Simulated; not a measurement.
**Ga2HO (doublet): trial inputs and their diagnosis**

3 inputs are run for Ga2HO (doublet) as typed; the log has to tell whether the result can be used and what must change.

Computed with an electronic-structure code, Gaussian basis. Level: the settings change from run to run.

18 further runs of the same task are left out: 7 that didn't finish, 11 set aside as unsound or not needed.

### Step 1. What is computed

The geometry is a PBE0/def2-TZVP stationary point (not a proven minimum). No spin-orbit coupling is included. The filled d shell of Ga may be among the frozen orbitals whatever the setting's name suggests; the logs give the count.

4 atoms, charge 0, spin multiplicity 2.

Atoms are counted from 1 here; the program's logs count them from 0.

Bond lengths: Ga1–Ga2 2.692 Å, Ga2–O3 1.757 Å, O3–H4 0.952 Å. Angles: Ga1–Ga2–O3 180.0°, Ga2–O3–H4 180.0°.

### Step 2. Attempt 1

in.yaml

```yaml
crystal:
  periodic: [false, false, false]
  atoms:
    - {symbol: Ga, position_ang: [0.000000, 0.000000, -3.135100]}
    - {symbol: Ga, position_ang: [0.000000, 0.000000, -0.443400]}
    - {symbol: O, position_ang: [0.000000, 0.000000, 1.313400]}
    - {symbol: H, position_ang: [0.000000, 0.000000, 2.265100]}
basis:
  gaussian: {orbitals: 6-31G}
magnetization: {spin_polarized: false, initial_magnetization: 1}
correlation: {method: sc_nevpt2, electrons: valence, active_space: {window: {electrons: 3, orbitals: 3}, places: [1, 2]}}
```

Command:

```console
$ dft run in.yaml --threads 1 --pin off --events-out ev --progress --plain --max-ram 2393MiB
```

Log:

```text
Error: invalid value for `correlation.active_space`: name one of window, places and ras
```

It took 0.03 s on 1 thread of AMD EPYC 9R45, shared host.

What is wrong: The run was refused. The active space is defined twice. To mend it, keep one definition.

### Step 3. Attempt 2

in.yaml

```yaml
crystal:
  periodic: [false, false, false]
  atoms:
    - {symbol: Ga, position_ang: [0.000000, 0.000000, -3.135100]}
    - {symbol: Ga, position_ang: [0.000000, 0.000000, -0.443400]}
    - {symbol: O, position_ang: [0.000000, 0.000000, 1.313400]}
    - {symbol: H, position_ang: [0.000000, 0.000000, 2.265100]}
basis:
  gaussian: {orbitals: 6-31G}
magnetization: {spin_polarized: false, initial_magnetization: 7}
correlation: {method: bccd_t, electrons: outside_noble_gas}
```

The command is unchanged.

Log (excerpt; [...] marks lines left out):

```text
Functional definition: HF
  name "HF"
  cite "Fock, Z. Phys. 61, 126 (1930) doi:10.1007/BF01340294"
  parent pbe
[...]
612 factors; integrals over basis functions are off by at most 4.4e-4 eV
[...]
mean field -106692.55816753 eV, -3920.8791938435 hartree, gradient 2.4e-6 eV, S^2 15.750000; 27 other end points of the search recorded, 0 dependent functions left out
[...]
determinant -106692.55816753 eV, -3920.8791938435 hartree, with singles and doubles -106695.69256310 eV, -3920.9943807559 hartree
determinant -106692.46934598 eV, -3920.8759297116 hartree, with singles and doubles -106695.60012366 eV, -3920.9909836693 hartree
determinant -106692.18307029 eV, -3920.8654092741 hartree, with singles and doubles -106695.11088787 eV, -3920.9730045855 hartree
determinant -106690.08726090 eV, -3920.7883896997 hartree, with singles and doubles -106693.39572389 eV, -3920.9099734719 hartree
[...]
determinant -106689.58628888 eV, -3920.7699793175 hartree, with singles and doubles -106693.12887793 eV, -3920.9001670637 hartree
determinant -106692.55816753 eV, -3920.8791938435 hartree, with singles and doubles -106695.72645220 eV, -3920.9956261576 hartree
determinant -106692.46934598 eV, -3920.8759297116 hartree, with singles and doubles -106695.61759959 eV, -3920.9916258980 hartree
29 core orbitals not correlated, not the lowest: weight in the atoms' cores, before any rotation towards them, 0.926 or more for the frozen orbitals, at most 0.047 for the correlated occupied ones
reference -106692.55816753 eV, -3920.8791938435 hartree; 10, 3 occupied and 30, 37 virtual orbitals, 612 factors
second order -2.71654761 eV of doubles, -0.03053379 eV of singles
cycle   1  -3.16631825 eV  change    2.0e-3 eV  update   7.2e-3
[...]
cycle  13  -3.16399837 eV  change   -7.9e-6 eV  update   1.2e-5
perturbative correction -0.04622700 eV, -0.0016988111 hartree
Total energy: -106695.76839291 eV, -3920.9971674500 hartree
```

It took 25 s on 1 thread of AMD EPYC 9R45, shared host.

Diagnosis: The run converged, which proves nothing about the input. Far too many unpaired electrons are asked for. Its energy belongs to the state of multiplicity 8, not to the doublet that was meant. Fix: set initial_magnetization to that of the wanted state.

### Step 4. Attempt 3

in.yaml

```yaml
crystal:
  periodic: [false, false, false]
  atoms:
    - {symbol: Ga, position_ang: [0.000000, 0.000000, -3.135100]}
    - {symbol: Ga, position_ang: [0.000000, 0.000000, -0.443400]}
    - {symbol: O, position_ang: [0.000000, 0.000000, 1.313400]}
    - {symbol: H, position_ang: [0.000000, 0.000000, 2.265100]}
basis:
  gaussian: {orbitals: cc-pVDZ}
magnetization: {spin_polarized: false, initial_magnetization: 1}
correlation: {active_space: {window: {electrons: 19, orbitals: 14}}}
accuracy: high
```

The command is unchanged.

Log:

```text
Functional definition: HF
  name "HF"
  cite "Fock, Z. Phys. 61, 126 (1930) doi:10.1007/BF01340294"
  parent pbe
  exchange = exact_x
  correlation = 0
1428 factors; integrals over basis functions are off by at most 4.4e-9 eV
mean field evaluation 1: about -106716.4271 eV, gradient 3.9e1 eV
mean field evaluation 2: about -106716.4395 eV, gradient 3.9e1 eV
mean field evaluation 4: about -106719.8444 eV, gradient 2.2e0 eV
mean field evaluation 8: about -106719.8735 eV, gradient 1.7e-1 eV
mean field evaluation 16: about -106719.8748 eV, gradient 1.5e-1 eV
mean field evaluation 32: about -106719.8732 eV, gradient 1.2e-1 eV
mean field -106719.87375084 eV, -3921.8830230149 hartree, gradient 8.0e-8 eV, S^2 0.750000; 3 other end points of the search recorded, 0 dependent functions left out
reference -106719.87375084 eV, -3921.8830230149 hartree; 36, 35 occupied and 37, 38 virtual orbitals, 1428 factors
```

Wall time 99 s (1 thread of AMD EPYC 9R45, shared host).

**Diagnosis.** The run was cut at its time limit. The job is too large for the time given. Cure: a smaller basis or space, or a lower level; a longer limit helps only where the log shows it near its end.

### Step 5. Summary

```csv
attempt,level,ended,cause,time
1,"NEVPT2(3,3)/6-31G",refused,the active space is defined twice,0.03 s
2,BCCD(T) on ROHF/6-31G,converged,far too many unpaired electrons are asked for,25 s
3,"CASSCF(19,14)/cc-pVDZ",cut at its time limit,the job is too large for the time given,99 s
```

1 refused, 1 converged, 1 cut at its time limit. The input that converges on a wrong geometry or spin is the dangerous one: no error points at it, so geometry and ⟨S²⟩ have to be checked.
